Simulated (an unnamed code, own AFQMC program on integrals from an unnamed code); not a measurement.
# The tellurium atom (triplet): quantum Monte Carlo beside coupled cluster, def2-SVP

Aim: compute the tellurium atom (triplet) with auxiliary-field quantum Monte Carlo on the same integrals as coupled cluster, and set the energies side by side.

Method: def2-SVP, frozen cores; program: unnamed code, Gaussian basis, and an in-house AFQMC program on its integrals; all values are calculated.

To be run: Full CI; PBE (unrestricted); r2SCAN (unrestricted); PBE0 (unrestricted); B3LYP (unrestricted); wB97M-V (unrestricted); B2PLYP (unrestricted); CCSD(T) on UHF; Full CI; Full CI (quintet); CCSDT(Q) on UHF; CCSDTQ on UHF; Phaseless AFQMC, CISD trial on UHF; Phaseless AFQMC, single-determinant trial on UHF; Free-projection AFQMC, CISD trial on UHF.

## (1) The atom

A free atom, in its lowest state of this spin that the program finds. No spin-orbit coupling is included. Elements past krypton take def2 core potentials.

1 atom, charge 0, spin multiplicity 3.

## (2) Full CI

Contents of in.yaml:

```yaml
crystal:
  periodic: [false, false, false]
  atoms:
    - {symbol: Te, position_ang: [0.000000, 0.000000, 0.000000]}
basis:
  gaussian: {orbitals: def2-SVP}
magnetization: {spin_polarized: false, initial_magnetization: 2}
correlation: {method: fci, electrons: outside_noble_gas}
```

The run is started by

```sh
$ dft run in.yaml --threads 1 --pin off --events-out ev --progress --plain --max-ram 24576MiB --backend cuda --devices 0, --max-vram 18GiB
```

Output:

```text
Functional definition: HF
  name "HF"
  cite "Fock, Z. Phys. 61, 126 (1930) doi:10.1007/BF01340294"
  parent pbe
  exchange = exact_x
  correlation = 0
212 factors; integrals over basis functions are off by at most 2.5e-8 eV
mean field evaluation 1: about -7265.1728 eV, gradient 3.2e0 eV
mean field evaluation 2: about -7265.1728 eV, gradient 3.2e0 eV
mean field evaluation 4: about -7265.2569 eV, gradient 2.2e-1 eV
mean field evaluation 8: about -7265.2572 eV, gradient 2.3e-6 eV
mean field evaluation 16: about -7265.2572 eV, gradient 3.4e-7 eV
mean field evaluation 32: about -7265.2572 eV, gradient 6.0e-4 eV
mean field -7265.25716507 eV, -266.9932762480 hartree, gradient 3.3e-6 eV, S^2 2.000000; 3 other end points of the search recorded, 0 dependent functions left out
9 core orbitals not correlated: weight in the atoms' cores, before any rotation towards them, 1.000 or more for the frozen orbitals, at most 0.000 for the correlated occupied ones
reference -7265.25716507 eV, -266.9932762480 hartree; 4, 2 occupied and 13, 15 virtual orbitals, 212 factors
state -7267.37185743 eV, -267.0709897588 hartree
Total energy: -7267.37185743 eV, -267.0709897588 hartree
```

Wall time 31 s (1 × NVIDIA H100 80GB HBM3 with 1 thread of AMD EPYC 7R13 (Zen 3), shared host); peak host memory 1.5 GiB.

From the report: 57,800 determinants, symmetry B3g.

## (3) PBE (unrestricted)

Contents of in.yaml:

```yaml
crystal:
  periodic: [false, false, false]
  atoms:
    - {symbol: Te, position_ang: [0.000000, 0.000000, 0.000000]}
basis:
  gaussian: {orbitals: def2-SVP}
magnetization: {spin_polarized: true, initial_magnetization: 2}
hamiltonian: {xc: {name: PBE}}
output: {orbitals: {seedname: orbitals}}
```

The run is started by

```sh
$ dft run in.yaml --threads 1 --pin off --events-out ev --progress --plain --max-ram 8192MiB --backend cpu
```

Output:

```text
Functional definition: PBE
  name "PBE"
  cite "Perdew, Burke & Ernzerhof, Phys. Rev. Lett. 77, 3865 (1996) doi:10.1103/PhysRevLett.77.3865"
  parent pbe
  parameter kappa = 0.804
  parameter beta = 0.06672455060314922
  exchange = pbe_x(kappa = kappa, mu = beta*pi^2/3)
  correlation = pbe_c(beta = beta)
144 factors; integrals over basis functions are off by at most 2.4e-4 eV
mean field evaluation 1: about -7291.5910 eV, gradient 2.7e0 eV
mean field evaluation 2: about -7291.5573 eV, gradient 3.4e0 eV
mean field evaluation 4: about -7291.6492 eV, gradient 8.8e-1 eV
mean field evaluation 8: about -7291.6565 eV, gradient 7.4e-4 eV
mean field evaluation 16: about -7291.5692 eV, gradient 3.0e0 eV
mean field evaluation 32: about -7291.6562 eV, gradient 1.3e-1 eV
mean field -7291.65645019 eV, -267.9634320823 hartree, gradient 1.0e-5 eV, S^2 2.001414; 3 other end points of the search recorded, 0 dependent functions left out
reference -7291.65646983 eV, -267.9634328042 hartree; 13, 11 occupied and 13, 15 virtual orbitals, 144 factors
Total energy: -7291.65646983 eV, -267.9634328042 hartree
```

Wall time 0.88 s (1 thread of AMD EPYC 7R13 (Zen 3), shared host); peak memory 1.5 GiB.

From the report: ⟨S²⟩ of the determinant 2.001 (pure triplet: 2.00).

## (4) r2SCAN (unrestricted)

in.yaml: that of step 3 with these lines changed.

```diff
@@ -7,3 +7,2 @@
 magnetization: {spin_polarized: true, initial_magnetization: 2}
-hamiltonian: {xc: {name: PBE}}
-output: {orbitals: {seedname: orbitals}}
+hamiltonian: {xc: {name: r2SCAN}}
```

Launched as before.

Output (excerpt; [...] marks lines left out):

```text
Functional definition: r2SCAN
  name "r2SCAN"
  cite "Furness, Kaplan, Ning, Perdew & Sun, J. Phys. Chem. Lett. 11, 8208 (2020) doi:10.1021/acs.jpclett.0c02405"
  cite "Furness, Kaplan, Ning, Perdew & Sun, J. Phys. Chem. Lett. 11, 9248 (2020) doi:10.1021/acs.jpclett.0c03077"
  parent r2scan
[...]
144 factors; integrals over basis functions are off by at most 2.4e-4 eV
[...]
mean field -7294.80547853 eV, -268.0791567392 hartree, gradient 1.6e-5 eV, S^2 2.003378; 6 other end points of the search recorded, 0 dependent functions left out
reference -7294.80548497 eV, -268.0791569759 hartree; 13, 11 occupied and 13, 15 virtual orbitals, 144 factors
Total energy: -7294.80548497 eV, -268.0791569759 hartree
```

It took 2.2 s on 1 thread of AMD EPYC 7R13 (Zen 3), shared host; peak memory 1.5 GiB.

From the report: ⟨S²⟩ of the determinant 2.003 (pure triplet: 2.00).

## (5) PBE0 (unrestricted)

in.yaml: that of step 4 with these lines changed.

```diff
@@ -7,2 +7,3 @@
 magnetization: {spin_polarized: true, initial_magnetization: 2}
-hamiltonian: {xc: {name: r2SCAN}}
+hamiltonian: {xc: {name: PBE0}}
+output: {orbitals: {seedname: orbitals}}
```

Same command.

Output:

```text
Functional definition: PBE0
  name "PBE0"
  cite "Adamo & Barone, J. Chem. Phys. 110, 6158 (1999) doi:10.1063/1.478522"
  cite "Perdew, Burke & Ernzerhof, Phys. Rev. Lett. 77, 3865 (1996) doi:10.1103/PhysRevLett.77.3865"
  parent pbe
  parameter a = 0.25
  parameter kappa = 0.804
  parameter beta = 0.06672455060314922
  exchange = (1 - a)*pbe_x(kappa = kappa, mu = beta*pi^2/3) + a*exact_x
  correlation = pbe_c(beta = beta)
144 factors; integrals over basis functions are off by at most 2.4e-4 eV
mean field evaluation 1: about -7292.2250 eV, gradient 2.3e0 eV
mean field evaluation 2: about -7292.2662 eV, gradient 8.4e-1 eV
mean field evaluation 4: about -7292.2698 eV, gradient 2.5e-1 eV
mean field evaluation 8: about -7292.2701 eV, gradient 2.9e-4 eV
mean field -7292.27010979 eV, -267.9859836564 hartree, gradient 1.4e-5 eV, S^2 2.002321; 0 other end points of the search recorded, 0 dependent functions left out
reference -7292.27012448 eV, -267.9859841964 hartree; 13, 11 occupied and 13, 15 virtual orbitals, 144 factors
Total energy: -7292.27012448 eV, -267.9859841964 hartree
```

It took 0.39 s on 1 thread of AMD EPYC 7R13 (Zen 3), shared host; peak memory 1.5 GiB.

From the report: ⟨S²⟩ of the determinant 2.002 (pure triplet: 2.00).

## (6) B3LYP (unrestricted)

in.yaml: that of step 5 with these lines changed.

```diff
@@ -7,3 +7,2 @@
 magnetization: {spin_polarized: true, initial_magnetization: 2}
-hamiltonian: {xc: {name: PBE0}}
-output: {orbitals: {seedname: orbitals}}
+hamiltonian: {xc: {name: B3LYP}}
```

Same command.

Output (excerpt; [...] marks lines left out):

```text
Functional definition: B3LYP
  name "B3LYP"
  cite "Stephens, Devlin, Chabalowski & Frisch, J. Phys. Chem. 98, 11623 (1994) doi:10.1021/j100096a001"
  cite "Becke, Phys. Rev. A 38, 3098 (1988) doi:10.1103/PhysRevA.38.3098"
  cite "Lee, Yang & Parr, Phys. Rev. B 37, 785 (1988) doi:10.1103/PhysRevB.37.785"
  cite "Vosko, Wilk & Nusair, Can. J. Phys. 58, 1200 (1980) doi:10.1139/p80-159"
[...]
144 factors; integrals over basis functions are off by at most 2.4e-4 eV
[...]
mean field -7294.40179120 eV, -268.0643215036 hartree, gradient 9.0e-6 eV, S^2 2.001536; 1 other end points of the search recorded, 0 dependent functions left out
reference -7294.40193296 eV, -268.0643267130 hartree; 13, 11 occupied and 13, 15 virtual orbitals, 144 factors
Total energy: -7294.40193296 eV, -268.0643267130 hartree
```

Wall time 0.63 s (1 thread of AMD EPYC 7R13 (Zen 3), shared host); peak memory 1.5 GiB.

From the report: ⟨S²⟩ of the determinant 2.002 (pure triplet: 2.00).

## (7) wB97M-V (unrestricted)

in.yaml: that of step 6 with these lines changed.

```diff
@@ -7,2 +7,3 @@
 magnetization: {spin_polarized: true, initial_magnetization: 2}
-hamiltonian: {xc: {name: B3LYP}}
+hamiltonian: {xc: {name: wB97M-V}}
+output: {orbitals: {seedname: orbitals}}
```

Same command.

Output (excerpt; [...] marks lines left out):

```text
Functional definition: wB97M-V
  name "wB97M-V"
  cite "Mardirossian & Head-Gordon, J. Chem. Phys. 144, 214110 (2016) doi:10.1063/1.4952647"
  cite "Becke, J. Chem. Phys. 107, 8554 (1997) doi:10.1063/1.475007"
  cite "Vydrov & Van Voorhis, J. Chem. Phys. 133, 244103 (2010) doi:10.1063/1.3521275"
  # Of w^i u^j: cxij and so on, Table III.
[...]
  gx(w, u) = 1 - cx + cx01*u + cx10*w
  gss(w, u) = css00 + css04*u^4 + css10*w + css20*w^2 + css43*w^4*u^3
  gos(w, u) = cos00 + cos10*w + (cos20 + cos21*u)*w^2 + (cos60 + cos61*u)*w^6
[...]
      + integral(e_c_pw_mod_opposite_spin*gos(b97_w_opposite, b97_u_opposite)) + vv10(b, c)
144 factors; integrals over basis functions are off by at most 2.4e-4 eV
54 factors; integrals over basis functions are off by at most 4.4e-5 eV
[...]
mean field -7291.28180755 eV, -267.9496642192 hartree, gradient 6.8e-5 eV, S^2 2.002196; 0 other end points of the search recorded, 0 dependent functions left out
reference -7291.28182847 eV, -267.9496649880 hartree; 13, 11 occupied and 13, 15 virtual orbitals, 144 factors
Total energy: -7291.28182847 eV, -267.9496649880 hartree
```

It took 1.6 s on 1 thread of AMD EPYC 7R13 (Zen 3), shared host; peak memory 1.5 GiB.

From the report: ⟨S²⟩ of the determinant 2.002 (pure triplet: 2.00).

## (8) B2PLYP (unrestricted)

in.yaml: that of step 7 with these lines changed.

```diff
@@ -7,3 +7,3 @@
 magnetization: {spin_polarized: true, initial_magnetization: 2}
-hamiltonian: {xc: {name: wB97M-V}}
-output: {orbitals: {seedname: orbitals}}
+hamiltonian: {xc: {name: B2PLYP}}
+correlation: {electrons: outside_noble_gas}
```

Launched as before.

Output (excerpt; [...] marks lines left out):

```text
Functional definition: B2PLYP
  name "B2PLYP"
  cite "Grimme, J. Chem. Phys. 124, 034108 (2006) doi:10.1063/1.2148954"
  cite "Becke, Phys. Rev. A 38, 3098 (1988) doi:10.1103/PhysRevA.38.3098"
  cite "Lee, Yang & Parr, Phys. Rev. B 37, 785 (1988) doi:10.1103/PhysRevB.37.785"
[...]
144 factors; integrals over basis functions are off by at most 2.4e-4 eV
[...]
mean field -7283.76664591 eV, -267.6734871228 hartree, gradient 3.2e-6 eV, S^2 2.003169; 0 other end points of the search recorded, 0 dependent functions left out
9 core orbitals not correlated: weight in the atoms' cores, before any rotation towards them, 1.000 or more for the frozen orbitals, at most 0.000 for the correlated occupied ones
reference -7283.76673619 eV, -267.6734904406 hartree; 4, 2 occupied and 13, 15 virtual orbitals, 144 factors
second order -2.03441730 eV of doubles, -0.00000000 eV of singles
Total energy: -7284.31602886 eV, -267.6936765739 hartree
```

Run time: 0.46 s. Hardware: 1 thread of AMD EPYC 7R13 (Zen 3), shared host; peak memory 1.5 GiB.

From the report: ⟨S²⟩ of the determinant 2.003 (pure triplet: 2.00).

## (9) CCSD(T) on UHF

Contents of in.yaml:

```yaml
crystal:
  periodic: [false, false, false]
  atoms:
    - {symbol: Te, position_ang: [0.000000, 0.000000, 0.000000]}
basis:
  gaussian: {orbitals: def2-SVP}
magnetization: {spin_polarized: true, initial_magnetization: 2}
correlation: {method: ccsd_t, electrons: outside_noble_gas, hamiltonian_folder: ham}
```

The run is started by

```sh
$ dft run in.yaml --threads 1 --pin off --events-out ev --progress --plain --max-ram 24576MiB --backend cuda --devices 0, --max-vram 18GiB
```

Output (excerpt; [...] marks lines left out):

```text
Functional definition: HF
  name "HF"
  cite "Fock, Z. Phys. 61, 126 (1930) doi:10.1007/BF01340294"
  parent pbe
[...]
144 factors; integrals over basis functions are off by at most 2.4e-4 eV
[...]
mean field -7265.35339475 eV, -266.9968126235 hartree, gradient 1.4e-6 eV, S^2 2.007358; 4 other end points of the search recorded, 0 dependent functions left out
9 core orbitals not correlated: weight in the atoms' cores, before any rotation towards them, 1.000 or more for the frozen orbitals, at most 0.000 for the correlated occupied ones
reference -7265.35339475 eV, -266.9968126235 hartree; 4, 2 occupied and 13, 15 virtual orbitals, 144 factors
second order -1.62777217 eV of doubles, -0.00000000 eV of singles
cycle   1  -1.91528699 eV  change   -2.9e-1 eV  update   3.9e-2
[...]
cycle   8  -2.00373935 eV  change   -1.9e-6 eV  update   6.2e-7
perturbative correction -0.02069799 eV, -0.0007606370 hartree
Total energy: -7267.37783208 eV, -267.0712093234 hartree
```

It took 15 s on 1 × NVIDIA H100 80GB HBM3 with 1 thread of AMD EPYC 7R13 (Zen 3), shared host; peak host memory 1.5 GiB.

From the report: ⟨S²⟩ of the determinant 2.007 (pure triplet: 2.00); correlation -2.0244 eV; T1 0.007; largest double amplitude 0.06.

This run also writes the integrals to the folder ham.

## (10) Full CI

Contents of in.yaml:

```yaml
hamiltonian:
  integrals:
    folder: ../ham
correlation: {method: fci}
```

The command is unchanged.

Output:

```text
Functional definition: HF
  name "HF"
  cite "Fock, Z. Phys. 61, 126 (1930) doi:10.1007/BF01340294"
  parent pbe
  exchange = exact_x
  correlation = 0
reference -7265.35339475 eV, -266.9968126235 hartree; 4, 2 occupied and 13, 15 virtual orbitals, 144 factors
state -7267.38569453 eV, -267.0714982629 hartree
Total energy: -7267.38569453 eV, -267.0714982629 hartree
```

It took 18 s on 1 × NVIDIA H100 80GB HBM3 with 1 thread of AMD EPYC 7R13 (Zen 3), shared host; peak host memory 1.5 GiB.

From the report: 40,580 determinants.

(Continued in part 2 of 2.)
